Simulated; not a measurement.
# Ga3Pt2: other elements on the same sites

What happens to the structure of Ga3Pt2 under Ga → In, Pt → Pd; Ga → Al, Pt → Ni? Each swap replaces an element on all its sites; cell and atoms are relaxed again.

Method: DFT PBEsol, scalar-relativistic, plane waves, PAW.

2 further runs of the same task are left out: 2 set aside as unsound or not needed. Runs told in other sessions of the task aren't counted.

## (1) The structure to begin with

It takes space group P-3m1 (No. 164, trigonal). Conventional cell: a = 4.241 Å, b = 4.241 Å, c = 5.223 Å, α = 90.00°, β = 90.00°, γ = 120.00°. Ga (site symmetry -3m) is surrounded by 6 Pt at 2.59 Å. Ga (site symmetry 3m) has 5 Pt at 2.51 to 2.72 Å and 3 Ga at 2.87 Å in its first shell of neighbours. Around Pt (site symmetry 3m) lie 8 Ga at 2.51 to 2.72 Å.

Structure file:

```cif
data_structure
_symmetry_space_group_name_H-M 'P-3m1'
_symmetry_Int_Tables_number 164
_cell_length_a 4.2411
_cell_length_b 4.2411
_cell_length_c 5.2233
_cell_angle_alpha 90.000
_cell_angle_beta 90.000
_cell_angle_gamma 120.000
_cell_volume 81.36
loop_
_atom_site_label
_atom_site_type_symbol
_atom_site_symmetry_multiplicity
_atom_site_Wyckoff_symbol
_atom_site_fract_x
_atom_site_fract_y
_atom_site_fract_z
_atom_site_occupancy
Ga1 Ga 1 a 0.00000 0.00000 0.00000 1
Ga2 Ga 2 d 0.33333 0.66667 0.64302 1
Pt1 Pt 2 d 0.33333 0.66667 0.16292 1
```

It is the result of an earlier relaxation at this level (volume 16.27 Å³/atom; gap on the mesh: none (metal)).

## (2) Ga → In, Pt → Pd: the starting cell

In3Pd2 starts from the relaxed positions of Ga3Pt2, with all lengths scaled by 1.069, a guess from tabulated radii.

## (3) A first look at the start (In3Pd2)

The input, input.yaml:

```yaml
crystal:
  lattice:
    - [4.5321414794, 0.0, 0.0]
    - [-2.2660707397, 3.9249496547, 0.0]
    - [0.0, 0.0, 5.5817294521]
  atoms:
    - { symbol: In, position: [0.0, 0.0, 0.0] }
    - { symbol: In, position: [0.3333333333, 0.6666666667, 0.6430217975] }
    - { symbol: In, position: [0.6666666667, 0.3333333333, 0.3569782025] }
    - { symbol: Pd, position: [0.3333333333, 0.6666666667, 0.1629163992] }
    - { symbol: Pd, position: [0.6666666667, 0.3333333333, 0.8370836008] }
basis:
  ecutwfc: 420
kpoints:
  mp_grid: { grid: [6, 6, 4] }
hamiltonian:
  xc: pbesol
scf:
  occupations: { method: gaussian, width: 0.1 }
output:
  forces: true
  stress: true
  eigenvalues: true
```

On the command line:

```
$ dft run input.yaml --threads 1 --pin off --max-ram 2560MiB --backend cpu --events-out ev --progress --plain --runs-dir out
```

The log of the run (excerpt; [...] marks lines left out):

```text
[...]
SCF converged after 7 iterations
Free energy (F): -30392.007065 eV
[...]
E sigma→0 (E₀):  -30392.003643 eV
Entropy (-TS):   -0.006845 eV (-1.369 meV/atom)
Fermi energy:    14.181227 eV
[...]
--- Forces (eV/Å), atoms counted from 1 ---
  atom   1  In     0.00000000     0.00000000     0.00000000
  atom   2  In    -0.00000000    -0.00000000     0.42786615
  atom   3  In     0.00000000     0.00000000    -0.42786615
  atom   4  Pd     0.00000000     0.00000000    -0.55846526
  atom   5  Pd    -0.00000000    -0.00000000     0.55846526
[...]
--- Stress (GPa, compression-positive) ---
       -0.696649       0.000000       0.000000
        0.000000      -0.696649       0.000000
        0.000000       0.000000      -2.633330
  P = ⅓ Tr σ = -1.3422 GPa (-13.422 kbar)
--- Band table (eV; the first three rows and the last of 24) ---
[...]
```

Wall time 7.2 s (1 thread of Arm Neoverse V1, shared host); peak memory 0.39 GiB.

The probe gives pressure -1.3 GPa, largest force 0.56 eV/Å, gap on this mesh none (metal). By this gap the next run takes a mesh of 12×12×6.

[end of part 1 of 4]
